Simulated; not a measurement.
# SiGeO (triplet): correlated methods under varied settings at a displaced geometry (v2)

Aim: run SiGeO (triplet) at one geometry under a spread of methods and options, and see what each costs and gives.

The runs use an electronic-structure code, Gaussian basis; the settings change from run to run.

26 further runs of the same task are left out: 4 for a known fault of the program, 11 that didn't finish, 11 set aside as unsound or not needed.

**1. The geometry**

The geometry is a PBE0/def2-TZVP stationary point (not a proven minimum) with its atoms shifted at random (size 0.100 Å). No spin-orbit coupling is included. The filled d shell of Ge may be among the frozen orbitals whatever the setting's name suggests; the logs give the count.

3 atoms, charge 0, spin multiplicity 3.

Atoms are counted from 1 here; the program's logs count them from 0.

Bond lengths: Ge1–Si2 2.329 Å, Si2–O3 1.524 Å. Angles: Ge1–Si2–O3 172.9°.

**2. MP2 on UHF/6-31G**

The input, in.yaml:

```yaml
crystal:
  periodic: [false, false, false]
  atoms:
    - {symbol: Ge, position_ang: [0.084376, 0.005225, 2.056198]}
    - {symbol: Si, position_ang: [-0.080498, 0.013599, -0.267109]}
    - {symbol: O, position_ang: [-0.003878, -0.018825, -1.789089]}
basis:
  gaussian: {orbitals: 6-31G, point_charges: [{charge: 0.50, position_ang: [3.894, -0.499, 0.916]}]}
magnetization: {spin_polarized: true, initial_magnetization: 2}
correlation: {method: mp2, electrons: valence}
```

Launch:

```
$ dft run in.yaml --threads 1 --pin off --events-out ev --progress --plain --max-ram 2393MiB
```

The program printed:

```text
Functional definition: HF
  name "HF"
  cite "Fock, Z. Phys. 61, 126 (1930) doi:10.1007/BF01340294"
  parent pbe
  exchange = exact_x
  correlation = 0
466 factors; integrals over basis functions are off by at most 2.4e-4 eV
mean field evaluation 1: about -66354.4472 eV, gradient 3.2e1 eV
mean field evaluation 2: about -66354.4550 eV, gradient 3.2e1 eV
mean field evaluation 4: about -66359.7061 eV, gradient 2.4e0 eV
mean field evaluation 8: about -66359.8535 eV, gradient 2.4e-1 eV
mean field evaluation 16: about -66358.6474 eV, gradient 6.7e0 eV
mean field evaluation 32: about -66356.8998 eV, gradient 2.6e0 eV
mean field evaluation 64: about -66356.0589 eV, gradient 5.4e0 eV
mean field -66359.86080620 eV, -2438.6799042987 hartree, gradient 5.2e-6 eV, S^2 2.058878; 10 other end points of the search recorded, 0 dependent functions left out
15 core orbitals not correlated: weight in the atoms' cores, before any rotation towards them, 1.000 or more for the frozen orbitals, at most 0.000 for the correlated occupied ones
reference -66359.86080620 eV, -2438.6799042987 hartree; 13, 11 occupied and 23, 25 virtual orbitals, 466 factors
second order -10.53088409 eV of doubles, -0.00000000 eV of singles
Total energy: -66370.39169029 eV, -2439.0669071510 hartree
```

Run time: 3.8 s. Hardware: 1 thread of Arm Neoverse V1, shared host.

From the report: ⟨S²⟩ of the determinant 2.059 (pure triplet: 2.00).

**3. CCSD on ROHF/STO-3G**

The input, in.yaml:

```yaml
crystal:
  periodic: [false, false, false]
  atoms:
    - {symbol: Ge, position_ang: [0.084376, 0.005225, 2.056198]}
    - {symbol: Si, position_ang: [-0.080498, 0.013599, -0.267109]}
    - {symbol: O, position_ang: [-0.003878, -0.018825, -1.789089]}
basis:
  gaussian: {orbitals: STO-3G}
magnetization: {spin_polarized: false, initial_magnetization: 2}
correlation: {method: ccsd, electrons: outside_noble_gas}
accuracy: high
scf: {lower_state_search: full}
output: {forces: true}
```

The command is unchanged.

The program printed (excerpt; [...] marks lines left out):

```text
Functional definition: HF
  name "HF"
  cite "Fock, Z. Phys. 61, 126 (1930) doi:10.1007/BF01340294"
  parent pbe
[...]
470 factors; integrals over basis functions are off by at most 1.1e-8 eV
[...]
mean field -65608.00141801 eV, -2411.0495814114 hartree, gradient 2.2e-8 eV, S^2 2.000000; 14 other end points of the search recorded, 0 dependent functions left out
[...]
determinant -65608.00141801 eV, -2411.0495814114 hartree, with singles and doubles -65612.23920593 eV, -2411.2053172449 hartree
determinant -65605.15409077 eV, -2410.9449440650 hartree, with singles and doubles -65609.35103564 eV, -2411.0991789443 hartree
determinant -65604.73542221 eV, -2410.9295582793 hartree, with singles and doubles -65608.79768551 eV, -2411.0788437020 hartree
determinant -65604.69590153 eV, -2410.9281059212 hartree, with singles and doubles -65609.17264969 eV, -2411.0926233816 hartree
[...]
20 core orbitals not correlated, not the lowest: weight in the atoms' cores, before any rotation towards them, 0.893 or more for the frozen orbitals, at most 0.081 for the correlated occupied ones
reference -65608.00141801 eV, -2411.0495814114 hartree; 8, 6 occupied and 4, 6 virtual orbitals, 470 factors
second order -4.35543308 eV of doubles, -0.02461633 eV of singles
cycle   1  -4.23043827 eV  change    7.3e-3 eV  update   4.0e-3
[...]
cycle  23  -4.23814634 eV  change    1.3e-9 eV  update   1.1e-9
WARN: the results are in doubt because among natural orbitals full CI differs from the method by -0.498 eV
[...]
Total energy: -65612.23956435 eV, -2411.2053304167 hartree
Atom 0 at     0.084376     0.005225     2.056198 Å, force    -0.017823    -0.001455    -0.466372 eV/Å
Atom 1 at    -0.080498     0.013599    -0.267109 Å, force    -0.041605     0.021525     1.183712 eV/Å
Atom 2 at    -0.003878    -0.018825    -1.789089 Å, force     0.059428    -0.020069    -0.717340 eV/Å
Dipole moment:    -0.048494     0.007155    -0.255487 e Å
In doubt: among natural orbitals full CI differs from the method by -0.498 eV
```

It took 11 s on 1 thread of Arm Neoverse V1, shared host.

From the report: correlation -4.2381 eV; T1 0.042; largest double amplitude 0.11. The program marks this result as in doubt; its last lines say why.

**4. HF/6-31G***

The input, in.yaml:

```yaml
crystal:
  periodic: [false, false, false]
  atoms:
    - {symbol: Ge, position_ang: [0.084376, 0.005225, 2.056198]}
    - {symbol: Si, position_ang: [-0.080498, 0.013599, -0.267109]}
    - {symbol: O, position_ang: [-0.003878, -0.018825, -1.789089]}
basis:
  gaussian: {orbitals: "6-31G*"}
magnetization: {spin_polarized: true, initial_magnetization: 2}
hamiltonian: {xc: hf}
accuracy: high
output: {forces: true, orbitals: {seedname: orbitals}}
```

Launched as before.

The program printed (excerpt; [...] marks lines left out):

```text
Functional definition: HF
  name "HF"
  cite "Fock, Z. Phys. 61, 126 (1930) doi:10.1007/BF01340294"
  parent pbe
[...]
1141 factors; integrals over basis functions are off by at most 4.3e-9 eV
[...]
mean field -66363.66035160 eV, -2438.8195350167 hartree, gradient 2.6e-8 eV, S^2 2.028456; 0 other end points of the search recorded, 0 dependent functions left out
[...]
reference -66363.66035160 eV, -2438.8195350167 hartree; 28, 26 occupied and 41, 43 virtual orbitals, 1141 factors
Total energy: -66363.66035160 eV, -2438.8195350167 hartree
Atom 0 at     0.084376     0.005225     2.056198 Å, force     0.014259     0.004630     0.689149 eV/Å
Atom 1 at    -0.080498     0.013599    -0.267109 Å, force     0.157353    -0.065731    -3.047486 eV/Å
Atom 2 at    -0.003878    -0.018825    -1.789089 Å, force    -0.171612     0.061101     2.358337 eV/Å
Dipole moment:    -0.059270     0.018082     0.539115 e Å
```

Run time: 7 s. Hardware: 1 thread of Arm Neoverse V1, shared host.

From the report: ⟨S²⟩ of the determinant 2.028 (pure triplet: 2.00).

**5. MRCISD+Q(relaxed)(2,4)/STO-3G**

The input, in.yaml:

```yaml
crystal:
  periodic: [false, false, false]
  atoms:
    - {symbol: Ge, position_ang: [0.084376, 0.005225, 2.056198]}
    - {symbol: Si, position_ang: [-0.080498, 0.013599, -0.267109]}
    - {symbol: O, position_ang: [-0.003878, -0.018825, -1.789089]}
basis:
  gaussian: {orbitals: STO-3G}
magnetization: {spin_polarized: false, initial_magnetization: 2}
correlation: {method: fic_mrcisd_q_relaxed, electrons: valence, active_space: {window: {electrons: 2, orbitals: 4}}}
accuracy: high
```

Same command.

The program printed (excerpt; [...] marks lines left out):

```text
Functional definition: HF
  name "HF"
  cite "Fock, Z. Phys. 61, 126 (1930) doi:10.1007/BF01340294"
  parent pbe
[...]
470 factors; integrals over basis functions are off by at most 1.1e-8 eV
[...]
mean field -65608.00141801 eV, -2411.0495814114 hartree, gradient 2.2e-8 eV, S^2 2.000000; 5 other end points of the search recorded, 0 dependent functions left out
reference -65608.00141801 eV, -2411.0495814114 hartree; 28, 26 occupied and 4, 6 virtual orbitals, 470 factors
state -65608.06045594 eV, -2411.0517510152 hartree
contracted CI cycle   1: correlation 0.00000000 eV, 0.0000000000 hartree, residual 1.30e1 eV
contracted CI cycle   2: correlation -3.47067438 eV, -0.1275449309 hartree, residual 3.67e0 eV
contracted CI cycle   3: correlation -3.94129267 eV, -0.1448398341 hartree, residual 1.51e0 eV
[...]
contracted CI cycle  10: correlation -4.03245379 eV, -0.1481899436 hartree, residual 2.80e-3 eV
contracted CI cycle  11: correlation -4.03245401 eV, -0.1481899514 hartree, residual 9.70e-4 eV
contracted CI cycle  12: correlation -4.03245404 eV, -0.1481899526 hartree, residual 4.02e-4 eV
contracted CI cycle  13: correlation -4.03245404 eV, -0.1481899527 hartree, residual 1.94e-4 eV
contracted CI cycle  14: correlation -4.03245404 eV, -0.1481899527 hartree, residual 6.65e-5 eV
contracted CI cycle  15: correlation -4.03245404 eV, -0.1481899527 hartree, residual 2.90e-5 eV
contracted CI cycle  16: correlation -4.03245404 eV, -0.1481899527 hartree, residual 1.16e-5 eV
contracted CI cycle  17: correlation -4.03245404 eV, -0.1481899527 hartree, residual 5.28e-6 eV
contracted CI cycle  18: correlation -4.03245404 eV, -0.1481899527 hartree, residual 2.10e-6 eV
state -65608.06045594 eV, -2411.0517510152 hartree; corrected -65612.63919835 eV, -2411.2200166951 hartree
Total energy: -65612.63919835 eV, -2411.2200166951 hartree
```

Wall time 3.6 s (1 thread of Arm Neoverse V1, shared host).

From the report: 8 determinants; active occupations 1.00, 1.00, 0.00, 0.00.

**6. BCCD on UHF/cc-pVDZ**

The input, in.yaml:

```yaml
crystal:
  periodic: [false, false, false]
  atoms:
    - {symbol: Ge, position_ang: [0.084376, 0.005225, 2.056198]}
    - {symbol: Si, position_ang: [-0.080498, 0.013599, -0.267109]}
    - {symbol: O, position_ang: [-0.003878, -0.018825, -1.789089]}
basis:
  gaussian: {orbitals: cc-pVDZ}
magnetization: {spin_polarized: true, initial_magnetization: 2}
correlation: {method: bccd, electrons: outside_noble_gas, diis_vectors: 2}
```

The command is unchanged.

The program printed (excerpt; [...] marks lines left out):

```text
Functional definition: HF
  name "HF"
  cite "Fock, Z. Phys. 61, 126 (1930) doi:10.1007/BF01340294"
  parent pbe
[...]
643 factors; integrals over basis functions are off by at most 6.3e-4 eV
[...]
mean field -66371.07917536 eV, -2439.0921717612 hartree, gradient 9.1e-6 eV, S^2 2.028216; 12 other end points of the search recorded, 0 dependent functions left out
determinant -66371.07917536 eV, -2439.0921717612 hartree, with singles and doubles -66380.49479204 eV, -2439.4381892920 hartree
determinant -66368.41246089 eV, -2438.9941718120 hartree, with singles and doubles -66377.65651190 eV, -2439.3338844207 hartree
determinant -66368.23118682 eV, -2438.9875101128 hartree, with singles and doubles -66377.60972431 eV, -2439.3321650085 hartree
determinant -66367.93071900 eV, -2438.9764681242 hartree, with singles and doubles -66376.42072180 eV, -2439.2884699723 hartree
determinant -66367.91073170 eV, -2438.9757336045 hartree, with singles and doubles -66377.34174371 eV, -2439.3223169031 hartree
determinant -66367.90003645 eV, -2438.9753405610 hartree, with singles and doubles -66377.27807974 eV, -2439.3199772953 hartree
determinant -66367.89340022 eV, -2438.9750966842 hartree, with singles and doubles -66376.43806653 eV, -2439.2891073795 hartree
20 core orbitals not correlated: weight in the atoms' cores, before any rotation towards them, 1.000 or more for the frozen orbitals, at most 0.000 for the correlated occupied ones
reference -66371.07917536 eV, -2439.0921717612 hartree; 8, 6 occupied and 31, 33 virtual orbitals, 643 factors
second order -8.98802815 eV of doubles, -0.00000000 eV of singles
cycle   1  -9.32279429 eV  change    9.3e-2 eV  update   3.3e-2
[...]
cycle  13  -9.35011921 eV  change   -8.0e-6 eV  update   9.4e-6
Total energy: -66380.42929457 eV, -2439.4357823046 hartree
```

Run time: 27 s. Hardware: 1 thread of Arm Neoverse V1, shared host.

From the report: ⟨S²⟩ of the determinant 2.028 (pure triplet: 2.00); correlation -9.3501 eV; largest double amplitude 0.05.

**7. The runs in one table**

 † marks a result that the program doubts.

| level | correlated | functions | energy (eV) | time |
| --- | --- | --- | --- | --- |
| MP2 on UHF/6-31G (beside a point charge) | valence | 51 | -66370.3917 | 3.8 s |
| CCSD on ROHF/STO-3G † | outside noble gas | 32 | -65612.2396 | 11 s |
| HF/6-31G* |  | 69 | -66363.6604 | 7 s |
| MRCISD+Q(relaxed)(2,4)/STO-3G | valence | 32 | -65612.6392 | 3.6 s |
| BCCD on UHF/cc-pVDZ | outside noble gas | 59 | -66380.4293 | 27 s |

**8. Outcome**

```
quantity                                 value
    runs                                     5
quickest  MRCISD+Q(relaxed)(2,4)/STO-3G, 3.6 s
 slowest             BCCD on UHF/cc-pVDZ, 27 s
```

**Reading.** Total energies in different bases, with other cores or another treatment of relativity can't be set against each other. BCCD on UHF/cc-pVDZ took 8 times as long as MRCISD+Q(relaxed)(2,4)/STO-3G; the jobs differ in more than the method.
